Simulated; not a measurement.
# InW4: one candidate of a structure search, part 2 of 3

Where does this trial cell of InW4 go when cell and atoms are let free?

DFT PBE, scalar-relativistic, plane waves, PAW.

### Step 4. Final relaxation

The end of the coarse run is made exact in the group found at a tolerance of 0.06 Å and reduced to its primitive cell.

File input.yaml:

```yaml
crystal:
  lattice:
    - [-2.9727577249, 2.9727577249, 2.9727577249]
    - [2.9727577249, -2.9727577249, 2.9727577249]
    - [2.9727577249, 2.9727577249, -2.9727577249]
  atoms:
    - { symbol: In, position: [0.0, 0.0, 0.0] }
    - { symbol: W, position: [0.0, 0.0, 0.5] }
    - { symbol: W, position: [0.0, 0.5, 0.0] }
    - { symbol: W, position: [0.5, 0.0, 0.0] }
    - { symbol: W, position: [0.5, 0.5, 0.5] }
basis:
  ecutwfc: 420
kpoints:
  mp_grid: { grid: [10, 10, 10] }
hamiltonian:
  xc: pbe
scf:
  occupations: { method: gaussian, width: 0.1 }
output:
  forces: true
  stress: true
  eigenvalues: true
relax:
  adjacent_minimum: "off"
  f_tol: 0.01
  max_steps: 80
  cell: { stress_tol: 0.05 }
```

On the command line:

```console
dft run input.yaml --threads 1 --pin off --max-ram 2560MiB --backend cpu --events-out ev --progress --plain --runs-dir out
```

Standard output:

```text
Warning: RAYON_NUM_THREADS=1 ignored (pool sized by the plan → 1); use --threads N
Engine: dft, x86_64-unknown-linux-gnu
Pseudopotentials: kind: paw
Pseudopotential: In, paw, valence charge 13, recommended cutoff 420 eV (normal), In.paw
Pseudopotential: W, paw, valence charge 14, recommended cutoff 420 eV (normal), W.paw
Functional definition: PBE
  parameter kappa = 0.804
  parameter beta = 0.06672455060314922
  exchange = pbe_x(kappa = kappa, mu = beta*pi^2/3)
  correlation = pbe_c(beta = beta)
Crystal: 5 atoms, lattice volume = 105.084 Å³
Basis set: ecut = 420 eV, 2093 PW (Γ), exchange–correlation on 72×72×72 points (8 copies of the dense FFT grid, shifted against one another)
Bands: 42, of which v1, the nominal top of the filled ones, is band 35 counted from 1 (34 counted from 0)
Symmetry: 48 space group operations
Space group: Im-3m (ITA 229), of the structure as read, at distance tolerance 4.7e-5 Å
k-points: 47 of 1000
Non-local potential: In, projectors of the file, l = 0: 2, l = 1: 2, l = 2: 2, l = 3: 2
Non-local potential: W, projectors of the file, l = 0: 3, l = 1: 2, l = 2: 2, l = 3: 1
PAW form: soft (Blöchl's): semilocal exchange-correlation on the pseudo side does not see the compensation charge
PAW one-centre angular grid: In, 590 points (default); XC on 64 Gauss nodes
PAW one-centre angular grid: W, 590 points (default); XC on 64 Gauss nodes
Initial density: superposition of atomic densities (neutral atoms: chi_scale 0, normalization atom), corrected by the library's trained network
Initial wavefunctions: pseudopotential atomic-orbital guess
Functional: x = pbe(κ = 0.804, μ = 0.2195149727645171), c = pbe(β = 0.06672455060314922)
SCF iter   1: F=—  HF=-47125.278815 eV  |F-HF|=—  |Δ(HF+E_count)|=         —  Δρ=3.19e-3  dr2=4.47e-3  ethr=1.77e-3  ⟨swp⟩=5.8  Hψ=7641  notcnv=0
preconditioner: auto → Kerker (q_TF=auto, 2.544 Å⁻¹)  [metal: Δε(μ)=0.016 eV  Ē_g=7.074 eV  σ=0.100 eV  W_gap=0.09  n_scr=18 (ndim 8)  ℏωp=22.0 eV  f_vac=0.000  D(μ)=6.91/eV (n_scr^D=78)]
SCF iter   2: F=—  HF=-47125.279441 eV  |F-HF|=—  |Δ(HF+E_count)|=   6.26e-4  Δρ=1.89e-3  dr2=1.66e-3  ethr=6.48e-6  ⟨swp⟩=2.1  Hψ=3908  notcnv=0
SCF iter   3: F=—  HF=-47125.280054 eV  |F-HF|=—  |Δ(HF+E_count)|=   6.14e-4  Δρ=2.71e-4  dr2=8.32e-5  ethr=2.40e-6  ⟨swp⟩=2.3  Hψ=2348  notcnv=0
SCF iter   4: F=—  HF=-47125.280055 eV  |F-HF|=—  |Δ(HF+E_count)|=   5.93e-7  Δρ=9.46e-5  dr2=1.55e-5  ethr=1.21e-7  ⟨swp⟩=1.1  Hψ=1930  notcnv=0
SCF iter   5: F=—  HF=-47125.280056 eV  |F-HF|=—  |Δ(HF+E_count)|=   7.45e-7  Δρ=2.27e-5  dr2=9.06e-7  ethr=2.25e-8  ⟨swp⟩=2.0  Hψ=2435  notcnv=0
SCF iter   6: F=-47125.280056 eV  HF=-47125.280056 eV  |F-HF|=2.76e-9  |Δ(HF+E_count)|=   1.09e-7  Δρ=3.86e-6  dr2=1.08e-8  ethr=1.45e-10  ⟨swp⟩=7.1  Hψ=8029  notcnv=0
SCF 1 converged in 6 iterations: F = -47125.280056 eV  dr2 = 1.08e-8
relax step   1: F+E_penalty+E_count = -47125.28005587 eV  Δ(F+E_penalty+E_count) = +0.000e0 eV  max|allowed force component| = 4.880e-29 eV/Å  Δτ_max = 0.0000 Å  P = -0.164 GPa  Ω = 105.084 Å³  (6 SCF iters, dr2 threshold 1.00e-7 eV, accepted)
Crystal: 5 atoms, lattice volume = 104.781 Å³
Initial density: handed on by an earlier stage of this run
Initial wavefunctions: those handed on with the density
iter 1 solved again at ethr=3.75e-8 eV; its pass at ethr=3.10e-3 eV (dr2=2.59e-5 eV) is discarded
SCF iter   1: F=—  HF=-47125.280062 eV  |F-HF|=—  |Δ(HF+E_count)|=         —  Δρ=1.38e-4  dr2=2.17e-5  ethr=3.75e-8  ⟨swp⟩=3.0  Hψ=9719  notcnv=0
preconditioner: auto → Kerker (q_TF=auto, 2.545 Å⁻¹)  [metal: Δε(μ)=0.005 eV  Ē_g=7.107 eV  σ=0.100 eV  W_gap=0.03  n_scr=18 (ndim 8)  ℏωp=22.1 eV  f_vac=0.000  D(μ)=6.88/eV (n_scr^D=78)]
SCF iter   2: F=—  HF=-47125.280051 eV  |F-HF|=—  |Δ(HF+E_count)|=   1.07e-5  Δρ=7.73e-5  dr2=7.92e-6  ethr=3.15e-8  ⟨swp⟩=1.1  Hψ=1978  notcnv=0
SCF iter   3: F=—  HF=-47125.280049 eV  |F-HF|=—  |Δ(HF+E_count)|=   2.22e-6  Δρ=1.62e-5  dr2=5.31e-7  ethr=1.15e-8  ⟨swp⟩=2.1  Hψ=2811  notcnv=0
iter 4 did not close the SCF: its close was put off for the readings that it lacked (scf_convergence_deferred on its scf_iter line)
SCF iter   4: F=-47125.280049 eV  HF=-47125.280049 eV  |F-HF|=2.82e-8  |Δ(HF+E_count)|=   1.07e-7  Δρ=5.67e-6  dr2=6.12e-8  ethr=7.69e-10  ⟨swp⟩=2.1  Hψ=2610  notcnv=0
iter 5 did not close the SCF: its close was put off for the readings that it lacked (scf_convergence_deferred on its scf_iter line)
SCF iter   5: F=-47125.280049 eV  HF=-47125.280049 eV  |F-HF|=3.06e-10  |Δ(HF+E_count)|=   7.77e-9  Δρ=1.88e-6  dr2=2.69e-9  ethr=8.87e-11  ⟨swp⟩=2.0  Hψ=2830  notcnv=0
SCF iter   6: F=-47125.280049 eV  HF=-47125.280049 eV  |F-HF|=2.18e-11  |Δ(HF+E_count)|=  6.40e-10  Δρ=3.04e-7  dr2=1.00e-10  ethr=3.90e-12  ⟨swp⟩=1.1  Hψ=5012  notcnv=0
SCF 2 converged in 6 iterations: F = -47125.280049 eV  dr2 = 1.00e-10
relax step   2: F+E_penalty+E_count = -47125.28004906 eV  Δ(F+E_penalty+E_count) = +6.811e-6 eV  max|allowed force component| = 1.578e-29 eV/Å  Δτ_max = 0.0000 Å  P = +0.299 GPa  Ω = 104.781 Å³  energy of the carried Pulay correction = +1.199e-4 eV  (6 SCF iters, dr2 threshold 6.72e-8 eV, rejected (line search))
Crystal: 5 atoms, lattice volume = 104.977 Å³
iter 1 solved again at ethr=1.58e-8 eV; its pass at ethr=3.10e-3 eV (dr2=1.09e-5 eV) is discarded
SCF iter   1: F=—  HF=-47125.280161 eV  |F-HF|=—  |Δ(HF+E_count)|=         —  Δρ=8.90e-5  dr2=8.99e-6  ethr=1.58e-8  ⟨swp⟩=3.0  Hψ=9714  notcnv=0
preconditioner: auto → Kerker (q_TF=auto, 2.544 Å⁻¹)  [metal: Δε(μ)=0.006 eV  Ē_g=7.100 eV  σ=0.100 eV  W_gap=0.03  n_scr=18 (ndim 8)  ℏωp=22.0 eV  f_vac=0.000  D(μ)=6.90/eV (n_scr^D=78)]
SCF iter   2: F=—  HF=-47125.280154 eV  |F-HF|=—  |Δ(HF+E_count)|=   6.87e-6  Δρ=5.00e-5  dr2=3.26e-6  ethr=1.30e-8  ⟨swp⟩=1.0  Hψ=1976  notcnv=0
SCF iter   3: F=—  HF=-47125.280154 eV  |F-HF|=—  |Δ(HF+E_count)|=   3.06e-7  Δρ=1.03e-5  dr2=2.11e-7  ethr=4.73e-9  ⟨swp⟩=2.1  Hψ=2812  notcnv=0
SCF iter   4: F=—  HF=-47125.280154 eV  |F-HF|=—  |Δ(HF+E_count)|=   4.24e-8  Δρ=3.59e-6  dr2=2.47e-8  ethr=3.06e-10  ⟨swp⟩=2.1  Hψ=2630  notcnv=0
SCF iter   5: F=—  HF=-47125.280154 eV  |F-HF|=—  |Δ(HF+E_count)|=   3.56e-9  Δρ=1.21e-6  dr2=1.14e-9  ethr=3.58e-11  ⟨swp⟩=2.0  Hψ=2828  notcnv=0
SCF iter   6: F=-47125.280154 eV  HF=-47125.280154 eV  |F-HF|=0.00e0  |Δ(HF+E_count)|=  2.69e-10  Δρ=2.00e-7  dr2=4.49e-11  ethr=1.00e-12  ⟨swp⟩=3.5  Hψ=7420  notcnv=0
SCF 3 converged in 6 iterations: F = -47125.280154 eV  dr2 = 4.49e-11
relax step   3: F+E_penalty+E_count = -47125.28015364 eV  Δ(F+E_penalty+E_count) = -9.777e-5 eV  max|allowed force component| = 7.510e-29 eV/Å  Δτ_max = 0.0000 Å  P = -0.000 GPa  Ω = 104.977 Å³  energy of the carried Pulay correction = +4.251e-5 eV  (6 SCF iters, accepted)
Initial wavefunctions: pseudopotential atomic-orbital guess (no wavefunctions were taken with the density)
iter 1 solved again at ethr=1.12e-8 eV; its pass at ethr=3.10e-3 eV (dr2=7.74e-6 eV) is discarded
SCF iter   1: F=—  HF=-47125.280090 eV  |F-HF|=—  |Δ(HF+E_count)|=         —  Δρ=3.78e-6  dr2=2.32e-9  ethr=1.12e-8  ⟨swp⟩=4.1  Hψ=14406  notcnv=0
SCF iter   2: F=—  HF=-47125.280086 eV  |F-HF|=—  |Δ(HF+E_count)|=   4.18e-6  Δρ=1.94e-6  dr2=6.20e-10  ethr=3.37e-12  ⟨swp⟩=3.1  Hψ=4220  notcnv=0
iter 3 did not close the SCF: its close was put off for the readings that it lacked (scf_convergence_deferred on its scf_iter line)
SCF iter   3: F=-47125.280086 eV  HF=-47125.280086 eV  |F-HF|=0.00e0  |Δ(HF+E_count)|=  2.69e-10  Δρ=3.19e-7  dr2=2.92e-11  ethr=1.00e-12  ⟨swp⟩=3.0  Hψ=3663  notcnv=0
iter 4 did not close the SCF: its close was put off for the readings that it lacked (scf_convergence_deferred on its scf_iter line)
SCF iter   4: F=-47125.280086 eV  HF=-47125.280086 eV  |F-HF|=1.46e-11  |Δ(HF+E_count)|=  1.46e-11  Δρ=4.39e-8  dr2=2.90e-12  ethr=1.00e-12  ⟨swp⟩=1.0  Hψ=1974  notcnv=0
iter 5 did not close the SCF: its close was put off for the readings that it lacked (scf_convergence_deferred on its scf_iter line)
SCF iter   5: F=-47125.280086 eV  HF=-47125.280086 eV  |F-HF|=2.18e-11  |Δ(HF+E_count)|=  7.28e-12  Δρ=1.14e-8  dr2=2.16e-13  ethr=1.00e-12  ⟨swp⟩=1.0  Hψ=1974  notcnv=0
iter 6 did not close the SCF: its close was put off for the readings that it lacked (scf_convergence_deferred on its scf_iter line)
SCF iter   6: F=-47125.280086 eV  HF=-47125.280086 eV  |F-HF|=2.18e-11  |Δ(HF+E_count)|=  1.46e-11  Δρ=2.79e-9  dr2=1.29e-14  ethr=1.00e-12  ⟨swp⟩=1.0  Hψ=1974  notcnv=0
SCF iter   7: F=-47125.280086 eV  HF=-47125.280086 eV  |F-HF|=1.46e-11  |Δ(HF+E_count)|=  2.18e-11  Δρ=4.68e-10  dr2=2.54e-16  ethr=1.00e-12  ⟨swp⟩=1.3  Hψ=4256  notcnv=0
SCF 4 converged in 7 iterations: F = -47125.280086 eV  dr2 = 2.54e-16
relax step   4: F+E_penalty+E_count = -47125.28008589 eV  Δ(F+E_penalty+E_count) = +6.776e-5 eV  max|allowed force component| = 8.520e-29 eV/Å  Δτ_max = 0.0000 Å  P = -0.000 GPa  Ω = 104.977 Å³  stress off target by 3.53e-4 GPa  SCF on the basis re-selected at this cell (its energy is not comparable with the rows above)  (7 SCF iters)
basis re-selected at this cell: Δ(F+E_penalty+E_count) = +6.776e-5 eV, ΔP = +0.000 GPa vs the last step (what re-selecting the basis moved, of the pressure what is left beyond the Pulay correction that the steps carried, after the strain that the cell walked since its last selection, with what the two solves' SCF thresholds leave and, on support functions, any second-order correction that the steps lacked; it is no measure of the basis error at this ecutwfc). This SCF's stress stands 3.53e-4 GPa from its target on what of the cell is left free (relax.cell.stress_tol is 5.00e-2 GPa) and its largest allowed force component is 8.52e-29 eV/Å (relax.f_tol is 1.00e-2 eV/Å): within both
SCF converged after 7 iterations
Free energy (F): -47125.280086 eV
Harris-Foulkes:  -47125.280086 eV  (|F-HF|=1.46e-11)
Internal energy: -47125.245586 eV  (E = F + TS)
E sigma→0 (E₀):  -47125.262836 eV
Entropy (-TS):   -0.034500 eV (-6.900 meV/atom)
Fermi energy:    15.401299 eV
--- Per-component energies (eV) ---
  E_band       = -673.119386
  E_kinetic    = 2029.771152
  E_local      = -4787.654059  (includes V_loc(G=0)·N_el)
  E_nonlocal   = 375.475341
  E_hartree    = 1776.863034
  E_xc         = -1274.588317
  E_vxc        = -1043.412599  (∫ρ·V_xc dr)
  E_paw        = -38403.571675  (= ΣΔE_a)
  E_vpaw       = -801.025067  (= ΣTr[D̂ρ^β])
  E_aug_tail   = -0.000221  (compensation charges beyond the density's cutoff)
  E_ewald      = -6841.540841
  E_smearing   = -0.034500  (= −TS)
  E_closure    = 0.000000  (closes the sum)
  Σ components = -47125.280086   (vs F -47125.280086, Δ=0.00e0)
--- Forces (eV/Å), atoms counted from 1 ---
  atom   1  In    -0.00000000     0.00000000     0.00000000
  atom   2  W      0.00000000    -0.00000000    -0.00000000
  atom   3  W      0.00000000    -0.00000000    -0.00000000
  atom   4  W      0.00000000     0.00000000     0.00000000
  atom   5  W      0.00000000     0.00000000     0.00000000
  max |Σ_I F_I| component: 3.56e-28 eV/Å
--- Stress (GPa, compression-positive) ---
       -0.000353       0.000000       0.000000
       -0.000000      -0.000353       0.000000
        0.000000       0.000000      -0.000353
  P = ⅓ Tr σ = -0.0004 GPa (-0.004 kbar)
--- Band table (eV; the first three rows and the last of 47) ---
  k-point 0: bands = ["-58.7857", "-58.7449", "-58.7449", "-58.7449", "-23.2278", "-23.2278", "-23.2278", "-23.1207", "-23.1207", "-23.1207", "-22.8151", "-22.7975", "-22.7975", "-22.7975", "-22.6999", "-22.6999", "0.3174", "0.3174", "0.3174", "0.6442", "0.6442", "5.6634", "10.4913", "12.0372", "12.0372", "12.5406", "12.5406", "13.0563", "13.0563", "13.0563", "15.4458", "15.4458", "15.4458", "16.3576", "16.3576", "16.3576", "16.3933", "16.3933", "16.3933", "18.0616", "18.0616", "18.0616"]
  k-point 1: bands = ["-58.7847", "-58.7459", "-58.7449", "-58.7449", "-23.2254", "-23.2239", "-23.2176", "-23.1168", "-23.1164", "-23.1104", "-22.8238", "-22.8073", "-22.8063", "-22.7958", "-22.7102", "-22.7042", "0.3198", "0.3301", "0.3427", "0.6486", "0.6488", "5.7701", "10.5654", "12.0613", "12.0903", "12.5739", "12.6044", "12.8988", "13.0084", "13.1208", "14.9610", "15.0117", "15.2517", "16.2133", "16.3762", "16.4117", "16.4400", "16.5791", "16.8326", "17.9042", "17.9659", "17.9733"]
  k-point 2: bands = ["-58.7817", "-58.7487", "-58.7450", "-58.7449", "-23.2200", "-23.2146", "-23.1880", "-23.1036", "-23.1018", "-23.0806", "-22.8505", "-22.8351", "-22.8317", "-22.7906", "-22.7402", "-22.7154", "0.3260", "0.3628", "0.4100", "0.6603", "0.6611", "6.0826", "10.7490", "12.0610", "12.1226", "12.6276", "12.6908", "12.7636", "12.8009", "13.3087", "14.3955", "14.5592", "14.8833", "15.8390", "16.2253", "16.3641", "16.3653", "16.5097", "17.1428", "17.4763", "17.4930", "17.7148"]
  k-point 46: bands = ["-58.7648", "-58.7648", "-58.7648", "-58.7248", "-23.3345", "-23.1677", "-23.1677", "-23.1449", "-23.1449", "-23.1449", "-22.8040", "-22.8040", "-22.8040", "-22.7325", "-22.7325", "-22.7325", "0.6126", "0.6126", "0.6126", "0.7322", "0.7322", "9.6052", "9.6795", "9.6795", "9.6795", "12.5907", "12.5907", "12.5907", "12.8499", "12.8499", "12.8499", "14.7411", "14.7411", "15.2495", "15.2495", "15.2495", "15.9564", "15.9564", "15.9564", "17.4421", "18.3957", "18.3957"]
--- Relaxed structure (3 steps of the walk, 2 accepted, 1 SCFs on fresh bases) ---
  F+E_penalty+E_count = -47125.28008589 eV   max|allowed force component| = 8.520e-29 eV/Å   (the final SCF, on the basis selected at the relaxed cell)
  cell:  # Å, volume = 104.9769 Å³
    - [-2.9717427909342504, 2.9717427909342504, 2.9717427909342504]
    - [2.9717427909342504, -2.9717427909342504, 2.9717427909342504]
    - [2.9717427909342504, 2.9717427909342504, -2.9717427909342504]
  atoms:
    - { symbol: In, position: [-1.718572828317546e-48, 4.9102080809072785e-49, 1.7185728283175466e-48] }
    - { symbol: W, position: [0.0, 0.0, 0.49999999999999994] }
    - { symbol: W, position: [0.0, 0.49999999999999994, 0.0] }
    - { symbol: W, position: [0.49999999999999994, 0.0, 0.0] }
    - { symbol: W, position: [0.49999999999999994, 0.49999999999999994, 0.49999999999999994] }
```

Wall time 48 s (1 thread of Intel Xeon at 2.70GHz, shared host); peak memory 0.5 GiB.

The steps of the relaxation:

```
step  E - E(step 1) (eV/cell)  largest force component (eV/Å)  pressure (GPa)  volume (Å³)
   1                   0.0000                          0.0000           -0.16       105.08
   2                   0.0000                          0.0000            0.30       104.78
   3                  -0.0001                          0.0000            0.00       104.98
   4                   0.0000                          0.0000            0.00       104.98
```

Step 1 is the start. Step 4 repeats the geometry before it on a plane-wave basis chosen anew for that cell, so its energy need not be comparable with the rows above. Step 2 was tried and not accepted.

Lengths and angles in the start's conventional setting:

|  | before | after | change |
| --- | --- | --- | --- |
| a (Å) | 5.946 | 5.943 | 0.0 % |
| b (Å) | 5.946 | 5.943 | 0.0 % |
| c (Å) | 5.946 | 5.943 | 0.0 % |
| volume (Å³/atom) | 21.02 | 21.00 | -0.1 % |
| shortest distance (Å) | 2.574 | 2.574 | 0.0 % |
| space group (0.01 Å) | Im-3m | Im-3m | same |

Forces and stress were held to the start's 48 operations: a distortion of lower symmetry was not tested.

(Continued in part 3 of 3.)
